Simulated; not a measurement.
# SiGe: Zr on a Ge site

What does Zr on a Ge site do to the electrons of SiGe (P6_3mc host)? The defect is relaxed in a supercell and its densities are compared with the perfect crystal's.

Computed with an electronic-structure code (DFT PBE, scalar-relativistic, plane waves, PAW, unless a step's input says otherwise).

## 1. The structure to begin with

The structure is hexagonal, space group P6_3mc (No. 186). The conventional cell has a = 3.904 Å, b = 3.904 Å, c = 6.451 Å, α = 90.00°, β = 90.00°, γ = 120.00°. Si (site symmetry 3m) has 4 Ge at 2.40 to 2.41 Å in its first shell of neighbours. Ge (site symmetry 3m) has 4 Si at 2.40 to 2.41 Å in its first shell of neighbours.

Coordinates:

```cif
data_structure
_symmetry_space_group_name_H-M 'P6_3mc'
_symmetry_Int_Tables_number 186
_cell_length_a 3.9045
_cell_length_b 3.9045
_cell_length_c 6.4508
_cell_angle_alpha 90.000
_cell_angle_beta 90.000
_cell_angle_gamma 120.000
_cell_volume 85.17
loop_
_atom_site_label
_atom_site_type_symbol
_atom_site_symmetry_multiplicity
_atom_site_Wyckoff_symbol
_atom_site_fract_x
_atom_site_fract_y
_atom_site_fract_z
_atom_site_occupancy
Si1 Si 2 b 0.66667 0.33333 0.12539 1
Ge1 Ge 2 b 0.66667 0.33333 0.49961 1
```

The runs take a perfect supercell of 48 atoms; the defect goes to fractional position (0.417, 0.084, 0.000).

## 2. The perfect supercell

The input, input.yaml:

```yaml
crystal:
  lattice:
    - [-5.856677, 3.381354, 6.450783]
    - [5.856677, -3.381354, 6.450783]
    - [5.856677, 10.144062, -6.450783]
  atoms:
    - { symbol: Si, position: [0.60397, 0.270637, 0.0] }
    - { symbol: Si, position: [0.10397, 0.770637, 0.0] }
    - { symbol: Si, position: [0.937303, 0.10397, 0.166667] }
    - { symbol: Si, position: [0.437303, 0.60397, 0.166667] }
    - { symbol: Si, position: [0.270637, 0.937304, 0.333333] }
    - { symbol: Si, position: [0.770637, 0.437304, 0.333333] }
    - { symbol: Si, position: [0.60397, 0.770637, 0.5] }
    - { symbol: Si, position: [0.10397, 0.270637, 0.5] }
    - { symbol: Si, position: [0.937303, 0.60397, 0.666667] }
    - { symbol: Si, position: [0.437303, 0.10397, 0.666667] }
    - { symbol: Si, position: [0.270637, 0.437304, 0.833333] }
    - { symbol: Si, position: [0.770637, 0.937304, 0.833333] }
    - { symbol: Si, position: [0.020637, 0.35397, 0.0] }
    - { symbol: Si, position: [0.520637, 0.85397, 0.0] }
    - { symbol: Si, position: [0.35397, 0.187303, 0.166667] }
    - { symbol: Si, position: [0.85397, 0.687303, 0.166667] }
    - { symbol: Si, position: [0.687304, 0.020637, 0.333333] }
    - { symbol: Si, position: [0.187304, 0.520637, 0.333333] }
    - { symbol: Si, position: [0.020637, 0.85397, 0.5] }
    - { symbol: Si, position: [0.520637, 0.35397, 0.5] }
    - { symbol: Si, position: [0.35397, 0.687303, 0.666667] }
    - { symbol: Si, position: [0.85397, 0.187303, 0.666667] }
    - { symbol: Si, position: [0.687304, 0.520637, 0.833333] }
    - { symbol: Si, position: [0.187304, 0.020637, 0.833333] }
    - { symbol: Ge, position: [0.416863, 0.083529, 0.0] }
    - { symbol: Ge, position: [0.916863, 0.583529, 0.0] }
    - { symbol: Ge, position: [0.750196, 0.916862, 0.166667] }
    - { symbol: Ge, position: [0.250196, 0.416862, 0.166667] }
    - { symbol: Ge, position: [0.08353, 0.750196, 0.333333] }
    - { symbol: Ge, position: [0.58353, 0.250196, 0.333333] }
    - { symbol: Ge, position: [0.416863, 0.583529, 0.5] }
    - { symbol: Ge, position: [0.916863, 0.083529, 0.5] }
    - { symbol: Ge, position: [0.750196, 0.416862, 0.666667] }
    - { symbol: Ge, position: [0.250196, 0.916862, 0.666667] }
    - { symbol: Ge, position: [0.08353, 0.250196, 0.833333] }
    - { symbol: Ge, position: [0.58353, 0.750196, 0.833333] }
    - { symbol: Ge, position: [0.833529, 0.166863, 0.0] }
    - { symbol: Ge, position: [0.333529, 0.666863, 0.0] }
    - { symbol: Ge, position: [0.166862, 0.000196, 0.166667] }
    - { symbol: Ge, position: [0.666862, 0.500196, 0.166667] }
    - { symbol: Ge, position: [0.500196, 0.83353, 0.333333] }
    - { symbol: Ge, position: [0.000196, 0.33353, 0.333333] }
    - { symbol: Ge, position: [0.833529, 0.666863, 0.5] }
    - { symbol: Ge, position: [0.333529, 0.166863, 0.5] }
    - { symbol: Ge, position: [0.166862, 0.500196, 0.666667] }
    - { symbol: Ge, position: [0.666862, 0.000196, 0.666667] }
    - { symbol: Ge, position: [0.500196, 0.33353, 0.833333] }
    - { symbol: Ge, position: [0.000196, 0.83353, 0.833333] }
basis:
  ecutwfc: 420
  fft_grid_basis: typed
kpoints:
  mp_grid: { grid: [2, 2, 2] }
hamiltonian:
  xc: pbe
  pseudopotentials: { kind: paw }
scf:
  occupations: { method: gaussian, width: 0.05 }
output:
  forces: true
  stress: false
  eigenvalues: true
  bader: false
  write_density: true
  volumetric_format: npy
```

Started as:

```bash
> dft run input.yaml --threads 8 --pin off --max-ram 16384MiB --backend cpu --events-out ev --progress --plain --runs-dir out
```

The log of the run (excerpt; [...] marks lines left out):

```text
Warning: the atoms were moved onto the symmetric positions of the space group found under crystal.symmetry.tolerance 1.0e-5 (fractional; no operation is sought that the atoms, as they stand in a round, miss by more than twice it, and no atom is moved by as much as it), and the run uses [...]
Warning: RAYON_NUM_THREADS=8 ignored (pool sized by the plan → 8); use --threads N
[...]
Pseudopotentials: kind: paw
Pseudopotential: Si, paw, valence charge 4, recommended cutoff 420 eV (normal), Si.paw
Pseudopotential: Ge, paw, valence charge 14, recommended cutoff 420 eV (normal), Ge.paw
Functional definition: PBE
[...]
Crystal: 48 atoms, lattice volume = 1021.985 Å³
Basis set: ecut = 420 eV, 20009 PW (Γ), exchange–correlation on 128×128×180 points (8 copies of the dense FFT grid, shifted against one another)
[...]
SCF iter   1: F=—  HF=-118336.931006 eV  |F-HF|=—  |Δ(HF+E_count)|=         —  Δρ=1.09e-3  dr2=1.43e-2  ethr=1.77e-3  ⟨swp⟩=6.0  Hψ=5080  notcnv=0  defer=12
[...]
SCF iter   7: F=-118336.918298 eV  HF=-118336.918298 eV  |F-HF|=2.60e-8  |Δ(HF+E_count)|=   5.96e-8  Δρ=1.70e-6  dr2=2.73e-8  ethr=2.31e-11  ⟨swp⟩=9.6  Hψ=4967  notcnv=0
[...]
SCF converged after 7 iterations
Free energy (F): -118336.918298 eV
[...]
E sigma→0 (E₀):  -118336.918298 eV
Fermi energy:    7.924013 eV
[...]
--- Forces (eV/Å), atoms counted from 1 ---
  atom   1  Si    -0.00893278     0.00515734    -0.01912752
  atom   2  Si    -0.00893278     0.00515734    -0.01912752
  atom   3  Si    -0.00893278     0.00515734    -0.01912752
  atom   4  Si    -0.00893278     0.00515734    -0.01912752
  atom   5  Si    -0.00893278     0.00515734    -0.01912752
  atom   6  Si    -0.00893278     0.00515734    -0.01912752
  atom   7  Si    -0.00893278     0.00515734    -0.01912752
  atom   8  Si    -0.00893278     0.00515734    -0.01912752
[...]
--- Band table (eV; the first three rows and the last of 5) ---
[...]
```

Wall time 11 s (8 threads of Arm Neoverse V2, shared host); peak memory 6 GiB.

[end of part 1 of 4]
